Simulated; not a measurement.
# Ga2O3: Cl on a O site, part 3 of 4

What does Cl on a O site do to the electrons of Ga2O3? The defect is relaxed in a supercell and its densities are compared with the perfect crystal's.

DFT PBE, scalar-relativistic, plane waves, PAW. The steps go on from the part before.

### 4 The neutral defect

File input.yaml:

```yaml
crystal:
  lattice:
    - [-4.997398, -2.885249, 4.48355]
    - [4.997398, -2.885249, 4.48355]
    - [0.0, 5.770499, 4.48355]
  atoms:
    - { symbol: Ga, position: [0.8637872809, 0.3577686441, 0.3726681828], spin: 0.2 }
    - { symbol: Ga, position: [0.340834036, 0.8559769147, 0.3644202097] }
    - { symbol: Ga, position: [0.3601759231, 0.3561504182, 0.8536935606] }
    - { symbol: Ga, position: [0.8571903277, 0.8571079717, 0.8540734744] }
    - { symbol: Ga, position: [0.6363472554, 0.1266771169, 0.1414301434], spin: 0.2 }
    - { symbol: Ga, position: [0.1399395422, 0.6456461963, 0.1431748684] }
    - { symbol: Ga, position: [0.1593134507, 0.1349877941, 0.6433156291] }
    - { symbol: Ga, position: [0.6429225118, 0.6451853918, 0.6421331224] }
    - { symbol: Ga, position: [0.1422637273, 0.1455480378, 0.1408648201] }
    - { symbol: Ga, position: [0.6273048144, 0.6874016023, 0.1570557604], spin: 0.2 }
    - { symbol: Ga, position: [0.6352965408, 0.1366850618, 0.6369085587] }
    - { symbol: Ga, position: [0.1466952764, 0.6403838197, 0.6476030838] }
    - { symbol: Ga, position: [0.3579464731, 0.358537636, 0.3537688571] }
    - { symbol: Ga, position: [0.8648410009, 0.8624046345, 0.3625557602] }
    - { symbol: Ga, position: [0.8726845314, 0.3421868141, 0.8120607909], spin: 0.2 }
    - { symbol: Ga, position: [0.3533399169, 0.8517473391, 0.8588295736] }
    - { symbol: Cl, position: [0.749921837, 0.4192289734, 0.0802486236], spin: 0.2 }
    - { symbol: O, position: [0.2487576751, 0.9019109563, 0.1003928216] }
    - { symbol: O, position: [0.2513443116, 0.3988868759, 0.597434272] }
    - { symbol: O, position: [0.750087238, 0.8986860859, 0.600587192] }
    - { symbol: O, position: [0.8983711873, 0.1025413492, 0.2473858403] }
    - { symbol: O, position: [0.3973659401, 0.6026354719, 0.252351847] }
    - { symbol: O, position: [0.4018852443, 0.0940786199, 0.751188463] }
    - { symbol: O, position: [0.9028418723, 0.5949007183, 0.7422706135] }
    - { symbol: O, position: [0.6017866204, 0.2520820691, 0.396844256] }
    - { symbol: O, position: [0.0982322304, 0.7481357837, 0.4052968532] }
    - { symbol: O, position: [0.1026764483, 0.2470391306, 0.8967977613] }
    - { symbol: O, position: [0.59722586, 0.7571643616, 0.9043570787] }
    - { symbol: O, position: [0.2500868173, 0.1006601303, 0.3986634169] }
    - { symbol: O, position: [0.7514616917, 0.6012214636, 0.4009491606] }
    - { symbol: O, position: [0.7487628587, 0.0983633425, 0.8980903903] }
    - { symbol: O, position: [0.2500718029, 0.5956652066, 0.9036795997] }
    - { symbol: O, position: [0.4017828329, 0.2493643985, 0.0965483675] }
    - { symbol: O, position: [0.8983023485, 0.7616831989, 0.1013655756] }
    - { symbol: O, position: [0.9116750939, 0.2262956738, 0.5906999592] }
    - { symbol: O, position: [0.4001877921, 0.7486556572, 0.6020275264] }
    - { symbol: O, position: [0.0983094007, 0.4027813808, 0.2499465255] }
    - { symbol: O, position: [0.5884507193, 0.9087081994, 0.2730606899] }
    - { symbol: O, position: [0.6018265342, 0.3979410265, 0.7377391205] }
    - { symbol: O, position: [0.0999032347, 0.8973549517, 0.7506379822] }
magnetization:
  spin_polarized: true
basis:
  ecutwfc: 420
  fft_grid_basis: typed
kpoints:
  mp_grid: { grid: [3, 3, 3] }
hamiltonian:
  xc: pbe
  pseudopotentials: { kind: paw }
scf:
  occupations: { method: gaussian, width: 0.05 }
output:
  forces: true
  stress: false
  eigenvalues: true
  bader: true
  write_density: true
  volumetric_format: npy
  populations: true
```

The run is started by

```bash
$ dft run input.yaml --threads 4 --pin off --max-ram 10240MiB --backend cpu --events-out ev --progress --plain --runs-dir out
```

The program printed:

```text
Warning: RAYON_NUM_THREADS=4 ignored (pool sized by the plan → 4); use --threads N
Engine: dft, x86_64-unknown-linux-gnu
Pseudopotentials: kind: paw
Pseudopotential: Ga, paw, valence charge 13, recommended cutoff 420 eV (normal), Ga.paw
Pseudopotential: Cl, paw, valence charge 7, recommended cutoff 420 eV (normal), Cl.paw
Pseudopotential: O, paw, valence charge 6, recommended cutoff 420 eV (normal), O.paw
Functional definition: PBE
  parameter kappa = 0.804
  parameter beta = 0.06672455060314922
  exchange = pbe_x(kappa = kappa, mu = beta*pi^2/3)
  correlation = pbe_c(beta = beta)
Crystal: 40 atoms, lattice volume = 387.883 Å³
Basis set: ecut = 420 eV, 7599 PW (Γ), exchange–correlation on 100×100×100 points (8 copies of the dense FFT grid, shifted against one another)
Bands: 217, of which v1, the nominal top of the filled ones, is band 177 counted from 1 (176 counted from 0)
Symmetry: 1 space group operations
Space group: P1 (ITA 1), of the structure as read, at distance tolerance 7.3e-5 Å
Magnetic group: BNS 1.1 (UNI 1), of the structure as read, at distance tolerance 7.3e-5 Å
k-points: 14 of 27 (time reversal used)
Non-local potential: Ga, projectors of the file, l = 0: 2, l = 1: 2, l = 2: 3, l = 3: 1
Non-local potential: Cl, projectors of the file, l = 0: 2, l = 1: 2, l = 2: 2
Non-local potential: O, projectors of the file, l = 0: 2, l = 1: 2, l = 2: 1
PAW form: soft (Blöchl's): semilocal exchange-correlation on the pseudo side does not see the compensation charge
PAW one-centre angular grid: Ga, 590 points (default); XC on 64 Gauss nodes
PAW one-centre angular grid: Cl, 110 points (default); XC on 64 Gauss nodes
PAW one-centre angular grid: O, 110 points (default); XC on 64 Gauss nodes
Initial density: superposition of atomic densities (chi_scale 0.1, normalization cell, long waves kept (reshape's long-wave potential 0.03 eV rms))
Starting moments: Σ|m| = 1 μB on 5 of 40 sites
Initial wavefunctions: pseudopotential atomic-orbital guess
Functional: x = pbe(κ = 0.804, μ = 0.2195149727645171), c = pbe(β = 0.06672455060314922)
SCF iter   1: F=—  HF=-74676.164535 eV  |F-HF|=—  |Δ(HF+E_count)|=         —  Δρ=6.10e-2 (↑5.36e-2 ↓6.10e-2)  dr2=2.54e1  dr2_m=3.50e-1  M=0.014 μB ∫|m|=0.066 μB  β_m=0.30  ethr=3.10e-3  ⟨swp⟩=6.0  Hψ=22218  notcnv=0  defer=10
preconditioner: auto → Resta (q_TF=auto, 2.686 Å⁻¹)  ε∞=4.4  [insulator: Δε(μ)=0.132 eV  Ē_g=19.170 eV  σ=0.050 eV  W_gap=0.87  n_scr=134 (ndim 8)  ℏωp=35.4 eV  f_vac=0.000  D(μ)=2.03/eV (n_scr^D=6)  ε∞_Penn≈4.4]
spin=Collinear: Resta preconditioning applied to the charge; magnetization (m = ρ↑ − ρ↓) channel mixes plain (no charge-response kernel on spin).
SCF iter   2: F=—  HF=-74670.734396 eV  |F-HF|=—  |Δ(HF+E_count)|=    5.43e0  Δρ=3.97e-2 (↑3.45e-2 ↓3.97e-2)  dr2=1.03e1  dr2_m=1.73e-1  M=0.010 μB ∫|m|=0.051 μB  β_m=0.30  ethr=3.10e-3  ⟨swp⟩=3.0  Hψ=11939  notcnv=0  defer=948
SCF iter   3: F=—  HF=-74667.389893 eV  |F-HF|=—  |Δ(HF+E_count)|=    3.34e0  Δρ=1.28e-2 (↑1.09e-2 ↓1.28e-2)  dr2=8.95e-1  dr2_m=8.56e-2  M=0.008 μB ∫|m|=0.044 μB  β_m=0.30  ethr=2.92e-3  ⟨swp⟩=3.1  Hψ=10304  notcnv=0  defer=948
SCF iter   4: F=—  HF=-74667.031359 eV  |F-HF|=—  |Δ(HF+E_count)|=   3.59e-1  Δρ=4.86e-3 (↑4.86e-3 ↓3.87e-3)  dr2=6.41e-2  dr2_m=4.25e-2  M=0.006 μB ∫|m|=0.031 μB  β_m=0.30  ethr=2.54e-4  ⟨swp⟩=2.4  Hψ=11214  notcnv=0  defer=948
SCF iter   5: F=—  HF=-74667.057504 eV  |F-HF|=—  |Δ(HF+E_count)|=   2.61e-2  Δρ=3.93e-3 (↑3.93e-3 ↓2.85e-3)  dr2=4.15e-2  dr2_m=2.11e-2  M=0.004 μB ∫|m|=0.024 μB  β_m=0.30  ethr=1.82e-5  ⟨swp⟩=2.0  Hψ=6921  notcnv=0  defer=948
SCF iter   6: F=—  HF=-74667.091741 eV  |F-HF|=—  |Δ(HF+E_count)|=   3.42e-2  Δρ=1.93e-3 (↑1.85e-3 ↓1.93e-3)  dr2=6.40e-3  dr2_m=1.05e-2  M=0.003 μB ∫|m|=0.018 μB  β_m=0.30  ethr=1.17e-5  ⟨swp⟩=2.0  Hψ=9612  notcnv=0  defer=948
SCF iter   7: F=—  HF=-74667.088817 eV  |F-HF|=—  |Δ(HF+E_count)|=   2.92e-3  Δρ=1.24e-3 (↑1.24e-3 ↓1.23e-3)  dr2=5.32e-4  dr2_m=5.20e-3  M=0.002 μB ∫|m|=0.014 μB  β_m=0.30  ethr=1.81e-6  ⟨swp⟩=2.0  Hψ=10006  notcnv=0  defer=948
Mixer restart at iter 7: flushing history
spin-set hold released at iteration 7 (site moments contracting): the magnetisation degrees of freedom join the quasi-Newton model from the next iteration; the mixer history was flushed
SCF iter   8: F=—  HF=-74667.089642 eV  |F-HF|=—  |Δ(HF+E_count)|=   8.25e-4  Δρ=8.83e-4 (↑8.83e-4 ↓8.64e-4)  dr2=3.16e-4  dr2_m=2.59e-3  M=0.001 μB ∫|m|=0.011 μB  β_m=0.65  ethr=1.51e-7  ⟨swp⟩=2.0  Hψ=8607  notcnv=0  defer=944
SCF iter   9: F=—  HF=-74667.090896 eV  |F-HF|=—  |Δ(HF+E_count)|=   1.25e-3  Δρ=1.01e-4 (↑8.82e-5 ↓1.01e-4)  dr2=7.12e-5  dr2_m=1.89e-6  M=0.000 μB ∫|m|=0.002 μB  β_m=0.58  ethr=8.95e-8  ⟨swp⟩=2.0  Hψ=10080  notcnv=0  defer=944
SCF iter  10: F=—  HF=-74667.090126 eV  |F-HF|=—  |Δ(HF+E_count)|=   7.70e-4  Δρ=3.58e-5 (↑3.58e-5 ↓2.90e-5)  dr2=1.20e-5  dr2_m=6.01e-7  M=0.000 μB ∫|m|=0.001 μB  β_m=0.79  ethr=2.02e-8  ⟨swp⟩=2.0  Hψ=9815  notcnv=0  defer=944
SCF iter  11: F=—  HF=-74667.090136 eV  |F-HF|=—  |Δ(HF+E_count)|=   9.86e-6  Δρ=1.69e-5 (↑1.40e-5 ↓1.69e-5)  dr2=3.31e-6  dr2_m=2.77e-8  M=0.000 μB ∫|m|=0.000 μB  β_m=0.76  ethr=3.40e-9  ⟨swp⟩=2.0  Hψ=9859  notcnv=0  defer=944
SCF iter  12: F=—  HF=-74667.090137 eV  |F-HF|=—  |Δ(HF+E_count)|=   9.28e-7  Δρ=4.88e-6 (↑4.88e-6 ↓4.40e-6)  dr2=4.50e-7  dr2_m=1.05e-9  M=0.000 μB ∫|m|=0.000 μB  β_m=0.86  ethr=9.38e-10  ⟨swp⟩=2.0  Hψ=9981  notcnv=0  defer=944
SCF iter  13: F=-74667.090137 eV  HF=-74667.090137 eV  |F-HF|=3.65e-8  |Δ(HF+E_count)|=   3.11e-7  Δρ=2.21e-6 (↑2.17e-6 ↓2.21e-6)  dr2=7.97e-8  dr2_m=2.80e-11  M=-0.000 μB ∫|m|=0.000 μB  ethr=2.83e-11  ⟨swp⟩=12.0  Hψ=28177  notcnv=0
SCF 1 converged in 13 iterations: F = -74667.090137 eV  dr2 = 7.97e-8
WARN: the starting moments were not kept: the SCF closed with an absolute magnetisation of 8.9e-6 μB, where they sum to 1 μB in size (5 sites). That is at most 0.1 of that sum. Measured as dr2_m measures the in/out step, that magnetisation stands 2.9e-12 eV from none, at or under the dr2_threshold of 1.0e-7 eV: it is no larger than a step whose dr2_m would equal this threshold. The system may hold no moment; this SCF shows only that its start led to no more than that. To try another start: raise the starting moments (crystal.atoms[].spin, magnetization.per_species, magnetization.initial_magnetization, or on a non-collinear deck that types none of these the spinor_matrix: blocks that start its atoms; where the total moment is fixed, keep their sum and leave initial_magnetization as it is; typed ones take the place of any that the run laid by itself, positive ones on a crystal's lanthanoids without a Hubbard term where scf.initial_density.shell_occupations: [] is typed) or, if the notice of its spin-set hold's release reads "site moments contracting" or "site moments show no strong build", lengthen the hold (scf.mixing.spin_hold: { on: { confirm: 4 } }). Each may lead to a state that holds a moment. A second SCF, from the converged charge density, with the starting moments and any scf.initial_density.shell_occupations laid on it anew, would have followed, and was not run: the deck does not ask for one (magnetization.retry_lost_moments is false, the default). To let it run, set magnetization.retry_lost_moments: true and run the deck again, where that key's refused combinations let it; where memory then withholds it, that run's warning says so.
SCF converged after 13 iterations
Magnetization: -0.0000 μB (176.5000 up, 176.5000 down)
Absolute magnetization: 0.0000 μB (∫|ρ↑−ρ↓|, with the PAW one-centre terms)
Spin contamination: 0.0000 ħ² per cell (⟨S²⟩ above its minimum at these occupations)
Per-site moments (μB) at R_I (Å): [(-1.7239091524605156e-8, 0.7622588039335659), (-2.3819649046896937e-10, 0.7807639111695129), (6.88121388374724e-9, 0.7941908039156724), (1.9698337297451727e-8, 0.7901277468818866), (-1.7211632272607854e-8, 0.7623198483962229), (6.435696138054106e-9, 0.7941643060623086), (8.584580421811677e-11, 0.7807426304538153), (1.92589020138837e-8, 0.7901416756299838), (1.9597182928752623e-8, 0.7916002081512603), (-2.4463515761223514e-8, 0.7718729347293428), (1.5198823600571505e-8, 0.7777040227776102), (-5.232490399489332e-9, 0.7882895880792135), (2.010935450045404e-8, 0.7915204303816232), (1.5502687084854983e-8, 0.777717162040567), (-2.5011597841987536e-8, 0.7718738443834847), (-5.388698513720014e-9, 0.7883340885634829), (-6.871797824858124e-7, 0.9045363991500194), (9.61328605674891e-8, 0.7942663408148769), (9.281797543428179e-8, 0.794154763730414), (1.1193682296688068e-7, 0.7871249035253662), (-2.3562711537171166e-7, 0.7919241560325635), (-1.3474220565124446e-7, 0.784786300036796), (8.384040659751902e-8, 0.7777040227776102), (-1.7286311484895798e-7, 0.7864994848948202), (-2.376051364862345e-7, 0.7919737150834215), (8.689519695883445e-8, 0.777717162040567), (-1.3559003462524238e-7, 0.7847668947948533), (-1.7083446508260443e-7, 0.7864012519824257), (6.420314741332877e-8, 0.7807426304538153), (-3.591780400112876e-7, 0.79325830871449), (-3.5392364361506494e-7, 0.793368822596808), (1.002585357497819e-7, 0.7941643060623086), (-1.46234352796235e-7, 0.7918978752456834), (-4.398845543670936e-8, 0.7958492625730775), (-1.1856784772923496e-7, 0.7622588039335659), (7.933041054625839e-8, 0.7901416756299838), (-1.4626001043939829e-7, 0.7919061757532391), (-1.2173595601367823e-7, 0.7623198483962229), (-4.1518726872639086e-8, 0.7958660872561373), (7.255582979830613e-8, 0.7901277468818866)]
Free energy (F): -74667.090137 eV
Harris-Foulkes:  -74667.090137 eV  (|F-HF|=3.65e-8)
Internal energy: -74667.087663 eV  (E = F + TS)
E sigma→0 (E₀):  -74667.088900 eV
Entropy (-TS):   -0.002474 eV (-0.062 meV/atom)
Fermi energy:    14.069447 eV
--- Per-component energies (eV) ---
  E_band       = 154.609235
  E_kinetic    = 6110.093230
  E_local      = -33978.773530  (includes V_loc(G=0)·N_el)
  E_nonlocal   = 8069.618972
  E_hartree    = 15413.880193
  E_xc         = -2900.908361
  E_vxc        = -3213.154789  (∫ρ·V_xc dr)
  E_paw        = -36274.174773  (= ΣΔE_a)
  E_vpaw       = -7660.989312  (= ΣTr[D̂ρ^β])
  E_aug_tail   = 0.055224  (compensation charges beyond the density's cutoff)
  E_ewald      = -31106.878617
  E_smearing   = -0.002474  (= −TS)
  E_closure    = -0.000000  (closes the sum)
  Σ components = -74667.090137   (vs F -74667.090137, Δ=0.00e0)
--- Forces (eV/Å), atoms counted from 1 ---
  atom   1  Ga     0.01182171    -0.00193505    -0.00752209
  atom   2  Ga     0.00906313    -0.00283201    -0.00038501
  atom   3  Ga     0.01251382     0.01683354    -0.01512331
  atom   4  Ga    -0.00728936    -0.00075886    -0.00538888
  atom   5  Ga    -0.00604301    -0.00281242     0.01138251
  atom   6  Ga    -0.01769830    -0.00062229     0.01387777
  atom   7  Ga     0.00185317    -0.00146796    -0.00247080
  atom   8  Ga     0.00272480     0.00594351     0.00870549
  atom   9  Ga     0.00625751     0.01046690    -0.00253527
  atom  10  Ga     0.02791346    -0.00830216     0.00199177
  atom  11  Ga    -0.00351919     0.00600691    -0.00023646
  atom  12  Ga    -0.00420906     0.00031384     0.01380939
  atom  13  Ga    -0.01039069     0.00601405    -0.00339354
  atom  14  Ga    -0.00538258     0.00998477     0.00129426
  atom  15  Ga    -0.00758518    -0.02701839     0.00626924
  atom  16  Ga     0.00235606     0.00981170    -0.01020632
  atom  17  Cl    -0.00001632    -0.02297991    -0.00449419
  atom  18  O     -0.00396677    -0.00615725    -0.00959640
  atom  19  O      0.00734930    -0.00397032     0.01133746
  atom  20  O      0.00383334    -0.00116585     0.00033032
  atom  21  O     -0.01229362    -0.00218541    -0.01382087
  atom  22  O      0.00056497    -0.00543617    -0.00075463
  atom  23  O      0.00358994     0.00883545     0.00902579
  atom  24  O      0.00106160    -0.00716695    -0.00019431
  atom  25  O      0.00342021     0.01504005     0.00785594
  atom  26  O     -0.00966535    -0.00057516    -0.00935513
  atom  27  O     -0.00062509    -0.00709504     0.00063083
  atom  28  O      0.00392410    -0.00260468     0.00222653
  atom  29  O      0.00260476    -0.00504244     0.00090011
  atom  30  O     -0.01041405     0.00454186    -0.00261267
  atom  31  O      0.00575828     0.01494597     0.00082189
  atom  32  O     -0.00346102     0.00578757    -0.00152492
  atom  33  O     -0.00430074    -0.01461391     0.00481906
  atom  34  O     -0.01204885    -0.00160206     0.01090510
  atom  35  O      0.01675285     0.01207402     0.00787042
  atom  36  O     -0.00493976     0.00112422     0.00124400
  atom  37  O      0.01328230    -0.00425258    -0.00004381
  atom  38  O     -0.01959681    -0.00884646    -0.00903214
  atom  39  O      0.00941832     0.00778404    -0.01386231
  atom  40  O     -0.00261005     0.00392196    -0.00274557
  max |Σ_I F_I| component: 1.29e-5 eV/Å
--- Band table (eV; the first three rows and the last of 28) ---
[... 4 lines left out ...]
--- Löwdin populations: 40 sites ---
  site symbol       q [e]    m [muB]
     0     Ga     12.0564     0.0000
     1     Ga     11.9970     0.0000
     2     Ga     12.0040     0.0000
     3     Ga     12.0031     0.0000
     4     Ga     12.0565     0.0000
     5     Ga     12.0040     0.0000
     6     Ga     11.9970     0.0000
     7     Ga     12.0032     0.0000
     8     Ga     12.0053     0.0000
     9     Ga     12.0815    -0.0000
    10     Ga     11.9955     0.0000
    11     Ga     12.0015    -0.0000
    12     Ga     12.0053     0.0000
    13     Ga     11.9955     0.0000
    14     Ga     12.0813    -0.0000
    15     Ga     12.0016    -0.0000
    16     Cl      6.8471    -0.0000
    17      O      6.6454     0.0000
    18      O      6.6452     0.0000
    19      O      6.6296     0.0000
    20      O      6.6444    -0.0000
    21      O      6.6457    -0.0000
    22      O      6.6359     0.0000
    23      O      6.6540    -0.0000
    24      O      6.6444    -0.0000
    25      O      6.6359     0.0000
    26      O      6.6458    -0.0000
    27      O      6.6541    -0.0000
    28      O      6.6465     0.0000
    29      O      6.6437    -0.0000
    30      O      6.6435    -0.0000
    31      O      6.6375     0.0000
    32      O      6.6409    -0.0000
    33      O      6.6511    -0.0000
    34      O      6.6318    -0.0000
    35      O      6.6422     0.0000
    36      O      6.6409    -0.0000
    37      O      6.6317    -0.0000
    38      O      6.6512    -0.0000
    39      O      6.6422     0.0000
  spilling = 0.003060 (of n_electrons = 353.000000)
--- Bader charges: 40 sites ---
  site symbol  charge [e]  shift [e]    m [muB]
     0     Ga      1.8419     0.0112     0.0000
     1     Ga      1.8896     0.0120     0.0000
     2     Ga      1.8733     0.0108     0.0000
     3     Ga      1.8798     0.0110     0.0000
     4     Ga      1.8415     0.0112     0.0000
     5     Ga      1.8733     0.0108     0.0000
     6     Ga      1.8897     0.0120     0.0000
     7     Ga      1.8796     0.0110     0.0000
     8     Ga      1.8798     0.0108     0.0000
     9     Ga      1.8482     0.0123     0.0000
    10     Ga      1.8695     0.0109     0.0000
    11     Ga      1.8850     0.0115     0.0000
    12     Ga      1.8796     0.0108     0.0000
    13     Ga      1.8698     0.0109     0.0000
    14     Ga      1.8485     0.0123     0.0000
    15     Ga      1.8852     0.0115     0.0000
    16     Cl     -0.5947     0.0047     0.0000
    17      O     -1.2825     0.0074     0.0000
    18      O     -1.2824     0.0074     0.0000
    19      O     -1.2632     0.0080     0.0000
    20      O     -1.2638     0.0070     0.0000
    21      O     -1.2782     0.0075     0.0000
    22      O     -1.2790     0.0084     0.0000
    23      O     -1.2843     0.0072     0.0000
    24      O     -1.2638     0.0070     0.0000
    25      O     -1.2790     0.0084     0.0000
    26      O     -1.2782     0.0075     0.0000
    27      O     -1.2843     0.0072     0.0000
    28      O     -1.2842     0.0080     0.0000
    29      O     -1.2651     0.0071     0.0000
    30      O     -1.2651     0.0072     0.0000
    31      O     -1.2759     0.0078     0.0000
    32      O     -1.2687     0.0073     0.0000
    33      O     -1.2764     0.0070     0.0000
    34      O     -1.2793     0.0094     0.0000
    35      O     -1.2810     0.0078     0.0000
    36      O     -1.2687     0.0073     0.0000
    37      O     -1.2791     0.0094     0.0000
    38      O     -1.2764     0.0070     0.0000
    39      O     -1.2810     0.0077     0.0000
  estimated error of the sums over rays = 4.5e-4 e
```

Wall time 5.8 min (4 threads of Intel Xeon Platinum 8259CL at 2.50GHz (Skylake/Cascade Lake), shared host); peak memory 2.8 GiB.

Density of the defect cell less that of the perfect one in a lattice plane of the grid's cell (edges 7.31 and 7.31 Å, at 0.399 of the third edge), which holds Cl and O.

Values in e/Å³, 12 rows by 12 columns:
```
-0.07 -0.03 -0.02 -0.05 -0.30  0.07 -0.01  0.00  0.05 -0.02 -1.98 -0.60
-0.01  0.00 -0.01 -0.06 -0.45  0.75 -0.14 -0.66 -0.23 -0.28 -6.50  0.41
 0.04  0.03  0.01 -0.01  0.02  0.06 -0.08 -0.27  0.14  0.05  0.99  1.05
-0.01  0.00 -0.05 -0.08  0.01  0.01  0.06  0.80  0.42  0.05  0.03  0.04
-0.02  0.01 -0.05  0.06  0.08  0.00  0.01  0.05  0.04  0.01 -0.03 -0.04
-0.04  0.00  0.00  0.02  0.02  0.00  0.00  0.00  0.00  0.02 -0.02 -0.03
 0.01  0.02  0.00 -0.02 -0.08  0.06  0.00  0.01  0.00  0.02  2.64  1.01
 0.00  0.00 -0.01 -0.02  0.96  0.63  0.00  0.02 -0.01 -0.19 -4.60  0.38
-0.02  0.00  0.00  0.00  0.04  0.06  0.01  0.02  0.04  0.00 -0.22 -0.10
 0.00  0.00 -0.01  0.00  0.00  0.00  0.00  0.04 -0.05 -1.35  0.02  0.03
 0.00  0.01  0.00 -0.01 -0.01  0.00  0.00  0.11 -0.19 -6.30 -0.31  0.11
-0.01 -0.01  0.00 -0.01  0.01  0.00  0.00  0.04  0.40  0.59  0.42 -0.02
```
Columns run along the first of these edges and rows up along the second, over one cell in 12 and 12 even steps from the bottom left corner. Atoms in the plane (fractional): Cl at (0.75, 0.08), O at (0.25, 0.60), O at (0.10, 0.25), O at (0.60, 0.74).

[end of part 3 of 4]
